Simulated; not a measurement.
**CH2ClNSn: a spread of methods and bases**

How do the results and run time of CH2ClNSn respond when the settings are drawn wide?

Computed with an electronic-structure code, Gaussian basis. Level: the settings change from run to run.

### Step 1. The molecule

The geometry comes from an earlier relaxation with PBE0-D4 in a triple-zeta def2 set; it is a stationary point. Sn takes a core potential in def2 sets; no spin-orbit term is included.

SMILES `N#[C][SnH2][Cl]`, 6 atoms, charge 0, spin multiplicity 1.

Atoms are counted from 1 here; the program's logs count them from 0.

Bond lengths: N1–C2 1.152 Å, C2–Sn3 2.106 Å, Sn3–Cl4 2.311 Å, Sn3–H5 1.692 Å, Sn3–H6 1.692 Å. Angles: N1–C2–Sn3 178.7°, C2–Sn3–Cl4 105.2°, C2–Sn3–H5 108.3°, C2–Sn3–H6 108.3°, Cl4–Sn3–H5 108.4°, Cl4–Sn3–H6 108.4°, H5–Sn3–H6 117.5°.

### Step 2. BLYP/ANO-RCC-VTZP

This run has D3(BJ) with three-body dispersion.

in.yaml

```yaml
crystal:
  periodic: [false, false, false]
  atoms:
    - {symbol: N, position_ang: [1.805228, -1.621133, 1.077543]}
    - {symbol: C, position_ang: [1.044605, -0.885964, 0.621271]}
    - {symbol: Sn, position_ang: [-0.317688, 0.495020, -0.198820]}
    - {symbol: Cl, position_ang: [-1.933950, -0.791876, -1.235351]}
    - {symbol: H, position_ang: [0.487855, 1.396238, -1.382122]}
    - {symbol: H, position_ang: [-1.044049, 1.343716, 1.071380]}
basis:
  gaussian: {orbitals: ANO-RCC-VTZP}
hamiltonian: {xc: {name: BLYP}, dispersion: d3bjatm}
```

The run is started by

```bash
dft run in.yaml --threads 2 --pin off --events-out ev --progress --plain --max-ram 32768MiB --backend cpu
```

What it wrote:

```text
Functional definition: BLYP
  name "BLYP"
  cite "Becke, Phys. Rev. A 38, 3098 (1988) doi:10.1103/PhysRevA.38.3098"
  cite "Lee, Yang & Parr, Phys. Rev. B 37, 785 (1988) doi:10.1103/PhysRevB.37.785"
  parameter beta = 0.0042
  parameter a = 0.04918
  parameter b = 0.132
  parameter c = 0.2533
  parameter d = 0.349
  exchange = b88_x(beta = beta)
  correlation = lyp_c(a = a, b = b, c = c, d = d)
1521 factors; their error is unknown
mean field evaluation 1: about -183193.5793 eV, gradient 5.6e1 eV
mean field evaluation 2: about -183115.4107 eV, gradient 1.6e2 eV
mean field evaluation 4: about -183198.4980 eV, gradient 3.2e1 eV
mean field evaluation 8: about -183200.4352 eV, gradient 2.4e-1 eV
mean field evaluation 16: about -183200.4046 eV, gradient 8.9e-5 eV
mean field -183200.40461422 eV, -6732.4906918783 hartree, gradient 1.6e-5 eV, S^2 0.000000; 0 other end points of the search recorded, 0 dependent functions left out
reference -183200.40505771 eV, -6732.4907081762 hartree; 41, 41 occupied and 149, 149 virtual orbitals, 1521 factors
Total energy: -183200.72722123 eV, -6732.5025474673 hartree
Relativity: scalar
```

Wall time 10 s (2 threads, shared host).

### Step 3. revPBE0/def2-mTZVP

Options: a point charge of 1.00 e beside it, D3(BJ) with three-body dispersion.

Edit in.yaml of step 2 so:

```diff
@@ -10,3 +10,4 @@
 basis:
-  gaussian: {orbitals: ANO-RCC-VTZP}
-hamiltonian: {xc: {name: BLYP}, dispersion: d3bjatm}
+  gaussian: {orbitals: def2-mTZVP, point_charges: [{charge: 1.00, position_ang: [5.202, -0.963, -0.897]}]}
+hamiltonian: {xc: {name: revPBE0}, dispersion: d3bjatm}
+output: {forces: true}
```

The command is unchanged.

What it wrote:

```text
Functional definition: revPBE0
  name "revPBE0"
  cite "Zhang & Yang, Phys. Rev. Lett. 80, 890 (1998) doi:10.1103/PhysRevLett.80.890"
  cite "Adamo & Barone, J. Chem. Phys. 110, 6158 (1999) doi:10.1063/1.478522"
  cite "Perdew, Burke & Ernzerhof, Phys. Rev. Lett. 77, 3865 (1996) doi:10.1103/PhysRevLett.77.3865"
  parameter a = 0.25
  parameter kappa = 1.245
  parameter beta = 0.06672455060314922
  exchange = (1 - a)*pbe_x(kappa = kappa, mu = beta*pi^2/3) + a*exact_x
  correlation = pbe_c(beta = beta)
1019 factors; integrals over basis functions are off by at most 4.0e-4 eV
mean field evaluation 1: about -20907.9171 eV, gradient 4.7e1 eV
mean field evaluation 2: about -20897.5035 eV, gradient 7.9e1 eV
mean field evaluation 4: about -20912.7246 eV, gradient 4.7e0 eV
mean field evaluation 8: about -20912.9258 eV, gradient 2.7e-1 eV
mean field evaluation 16: about -20912.9260 eV, gradient 2.9e-5 eV
mean field -20912.92597449 eV, -768.5358542722 hartree, gradient 2.9e-5 eV, S^2 0.000000; 0 other end points of the search recorded, 0 dependent functions left out
the calculation of the forces begins
reference -20912.92601565 eV, -768.5358557849 hartree; 27, 27 occupied and 75, 75 virtual orbitals, 1019 factors
Total energy: -20913.21833696 eV, -768.5465983947 hartree
Atom 0 at     1.805228    -1.621133     1.077543 Å, force     0.653461    -0.325262     0.078695 eV/Å
Atom 1 at     1.044605    -0.885964     0.621271 Å, force    -0.080273     0.134557    -0.120465 eV/Å
Atom 2 at    -0.317688     0.495020    -0.198820 Å, force    -0.651668     0.402604     0.011771 eV/Å
Atom 3 at    -1.933950    -0.791876    -1.235351 Å, force    -0.018319    -0.123321    -0.081024 eV/Å
Atom 4 at     0.487855     1.396238    -1.382122 Å, force     0.155232     0.006392    -0.058869 eV/Å
Atom 5 at    -1.044049     1.343716     1.071380 Å, force     0.054602     0.011273     0.043617 eV/Å
Dipole moment:    -0.502601     0.859049    -0.122739 e Å
```

Wall time 5.5 s (2 threads, shared host).

Largest force 0.766 eV/Å, dipole 4.82 D.

### Step 4. BHLYP/def2-SVP

Options: atoms shaken by 0.15 Å, relativity set to none, the search for lower states set to off.

in.yaml

```yaml
crystal:
  periodic: [false, false, false]
  atoms:
    - {symbol: N, position_ang: [1.810706, -1.727802, 1.126451]}
    - {symbol: C, position_ang: [1.354798, -0.778388, 0.668474]}
    - {symbol: Sn, position_ang: [-0.410608, 0.352733, -0.040766]}
    - {symbol: Cl, position_ang: [-1.824497, -0.608305, -1.016199]}
    - {symbol: H, position_ang: [0.330834, 1.517878, -1.394450]}
    - {symbol: H, position_ang: [-1.216291, 1.363439, 0.842944]}
basis:
  gaussian: {orbitals: def2-SVP}
hamiltonian: {xc: {name: BHLYP}, pseudopotentials: {relativity: none}}
scf: {lower_state_search: off}
output: {forces: true}
```

Launched as before.

What it wrote:

```text
Functional definition: BHLYP
  name "BHLYP"
  cite "Becke, J. Chem. Phys. 98, 1372 (1993) doi:10.1063/1.464304"
  cite "Becke, Phys. Rev. A 38, 3098 (1988) doi:10.1103/PhysRevA.38.3098"
  cite "Lee, Yang & Parr, Phys. Rev. B 37, 785 (1988) doi:10.1103/PhysRevB.37.785"
  parameter a = 0.5
  exchange = (1 - a)*b88_x + a*exact_x
  correlation = lyp_c
these checks for a lower state are left out or cut short: stability, starts, cluster_reference, orbital_swaps, neighbouring_geometries, increment
890 factors; integrals over basis functions are off by at most 4.8e-4 eV
mean field evaluation 1: about -20897.8033 eV, gradient 3.6e1 eV
mean field evaluation 2: about -20895.2973 eV, gradient 5.0e1 eV
mean field evaluation 4: about -20900.9923 eV, gradient 1.9e0 eV
mean field evaluation 8: about -20901.3116 eV, gradient 1.5e-1 eV
mean field evaluation 16: about -20901.3117 eV, gradient 2.5e-4 eV
mean field -20901.31171374 eV, -768.1090380619 hartree, gradient 4.3e-6 eV, S^2 0.000000; 0 other end points of the search recorded, 0 dependent functions left out
the calculation of the forces begins
reference -20901.31187743 eV, -768.1090440775 hartree; 27, 27 occupied and 55, 55 virtual orbitals, 890 factors
Total energy: -20901.31187743 eV, -768.1090440775 hartree
Atom 0 at     1.810706    -1.727802     1.126451 Å, force     0.557843    -0.037422     0.045831 eV/Å
Atom 1 at     1.354798    -0.778388     0.668474 Å, force    -1.976819     0.276829    -0.116774 eV/Å
Atom 2 at    -0.410608     0.352733    -0.040766 Å, force    11.644258     6.593944     2.407718 eV/Å
Atom 3 at    -1.824497    -0.608305    -1.016199 Å, force    -8.844094    -6.936737    -6.106764 eV/Å
Atom 4 at     0.330834     1.517878    -1.394450 Å, force    -0.527621    -1.313799     1.514624 eV/Å
Atom 5 at    -1.216291     1.363439     0.842944 Å, force    -0.853566     1.417186     2.255365 eV/Å
Dipole moment:    -0.559287     0.396298    -0.013287 e Å
Checks for a lower state left out: stability, starts, cluster_reference, orbital_swaps, neighbouring_geometries, increment
```

It took 2.8 s on 2 threads, shared host.

Largest force 13.597 eV/Å, dipole 3.29 D.

### Step 5. wPBEh/x2c-TZVPPall

in.yaml

```yaml
crystal:
  periodic: [false, false, false]
  atoms:
    - {symbol: N, position_ang: [1.805228, -1.621133, 1.077543]}
    - {symbol: C, position_ang: [1.044605, -0.885964, 0.621271]}
    - {symbol: Sn, position_ang: [-0.317688, 0.495020, -0.198820]}
    - {symbol: Cl, position_ang: [-1.933950, -0.791876, -1.235351]}
    - {symbol: H, position_ang: [0.487855, 1.396238, -1.382122]}
    - {symbol: H, position_ang: [-1.044049, 1.343716, 1.071380]}
basis:
  gaussian: {orbitals: x2c-TZVPPall}
hamiltonian: {xc: {name: wPBEh}}
output: {forces: true}
```

Launched as before.

What it wrote:

```text
Functional definition: wPBEh
  name "wPBEh"
  cite "Heyd, Scuseria & Ernzerhof, J. Chem. Phys. 118, 8207 (2003) doi:10.1063/1.1564060"
  cite "Krukau, Vydrov, Izmaylov & Scuseria, J. Chem. Phys. 125, 224106 (2006) doi:10.1063/1.2404663"
  cite "Heyd & Scuseria, J. Chem. Phys. 120, 7274 (2004) doi:10.1063/1.1668634"
  cite "Ernzerhof & Perdew, J. Chem. Phys. 109, 3313 (1998) doi:10.1063/1.476928"
  cite "Perdew, Burke & Ernzerhof, Phys. Rev. Lett. 77, 3865 (1996) doi:10.1103/PhysRevLett.77.3865"
  parent pbe
  parameter a = 0.25
  parameter omega = 0.11/bohr
  exchange = wpbe_x - a*pbe_x_sr(omega) + a*exact_x_sr(omega)
  correlation = pbe_c
1425 factors; their error is unknown
84 factors; integrals over basis functions are off by at most 3.8e-7 eV
mean field evaluation 1: about -183175.7868 eV, gradient 4.8e1 eV
mean field evaluation 2: about -183159.0940 eV, gradient 9.3e1 eV
mean field evaluation 4: about -183180.7279 eV, gradient 8.8e0 eV
mean field evaluation 8: about -183180.8843 eV, gradient 1.3e-1 eV
mean field evaluation 16: about -183181.3429 eV, gradient 6.8e-4 eV
mean field -183181.34290494 eV, -6731.7901869828 hartree, gradient 2.0e-5 eV, S^2 0.000000; 0 other end points of the search recorded, 0 dependent functions left out
the calculation of the forces begins
reference -183181.34294089 eV, -6731.7901883038 hartree; 41, 41 occupied and 151, 151 virtual orbitals, 1425 factors
Total energy: -183181.34294089 eV, -6731.7901883038 hartree
Relativity: scalar
Atom 0 at     1.805228    -1.621133     1.077543 Å, force    -0.035777     0.040346    -0.019690 eV/Å
Atom 1 at     1.044605    -0.885964     0.621271 Å, force     0.084452    -0.081249     0.048694 eV/Å
Atom 2 at    -0.317688     0.495020    -0.198820 Å, force     0.010694     0.023115     0.007644 eV/Å
Atom 3 at    -1.933950    -0.791876    -1.235351 Å, force    -0.067051    -0.046014    -0.042848 eV/Å
Atom 4 at     0.487855     1.396238    -1.382122 Å, force     0.028256     0.032887    -0.036400 eV/Å
Atom 5 at    -1.044049     1.343716     1.071380 Å, force    -0.020575     0.030915     0.042600 eV/Å
Dipole moment:    -0.245842     0.774879    -0.135853 e Å
```

Wall time 15 s (2 threads, shared host); peak memory 0.65 GiB.

Largest force 0.127 eV/Å, dipole 3.96 D.

### Step 6. wPBEh/def2-mTZVPP

This run has a grid of angular degree 47.

Edit in.yaml of step 5 so:

```diff
@@ -10,4 +10,3 @@
 basis:
-  gaussian: {orbitals: x2c-TZVPPall}
+  gaussian: {orbitals: def2-mTZVPP, final_grid: {core_spheres: 20, valence_spheres: 16, degree: 47}}
 hamiltonian: {xc: {name: wPBEh}}
-output: {forces: true}
```

Same command.

What it wrote:

```text
Functional definition: wPBEh
  name "wPBEh"
  cite "Heyd, Scuseria & Ernzerhof, J. Chem. Phys. 118, 8207 (2003) doi:10.1063/1.1564060"
  cite "Krukau, Vydrov, Izmaylov & Scuseria, J. Chem. Phys. 125, 224106 (2006) doi:10.1063/1.2404663"
  cite "Heyd & Scuseria, J. Chem. Phys. 120, 7274 (2004) doi:10.1063/1.1668634"
  cite "Ernzerhof & Perdew, J. Chem. Phys. 109, 3313 (1998) doi:10.1063/1.476928"
  cite "Perdew, Burke & Ernzerhof, Phys. Rev. Lett. 77, 3865 (1996) doi:10.1103/PhysRevLett.77.3865"
  parent pbe
  parameter a = 0.25
  parameter omega = 0.11/bohr
  exchange = wpbe_x - a*pbe_x_sr(omega) + a*exact_x_sr(omega)
  correlation = pbe_c
1153 factors; their error is unknown
74 factors; integrals over basis functions are off by at most 1.9e-6 eV
mean field evaluation 1: about -20903.5115 eV, gradient 4.6e1 eV
mean field evaluation 2: about -20888.9656 eV, gradient 8.7e1 eV
mean field evaluation 4: about -20908.2746 eV, gradient 7.7e0 eV
mean field evaluation 8: about -20908.5395 eV, gradient 2.6e-1 eV
mean field evaluation 16: about -20908.5396 eV, gradient 4.2e-5 eV
mean field -20908.53962724 eV, -768.3746589838 hartree, gradient 4.2e-5 eV, S^2 0.000000; 0 other end points of the search recorded, 0 dependent functions left out
reference -20908.53967181 eV, -768.3746606218 hartree; 27, 27 occupied and 89, 89 virtual orbitals, 1153 factors
Total energy: -20908.53967181 eV, -768.3746606218 hartree
```

It took 5 s on 2 threads, shared host.

(Continued in part 2 of 2.)
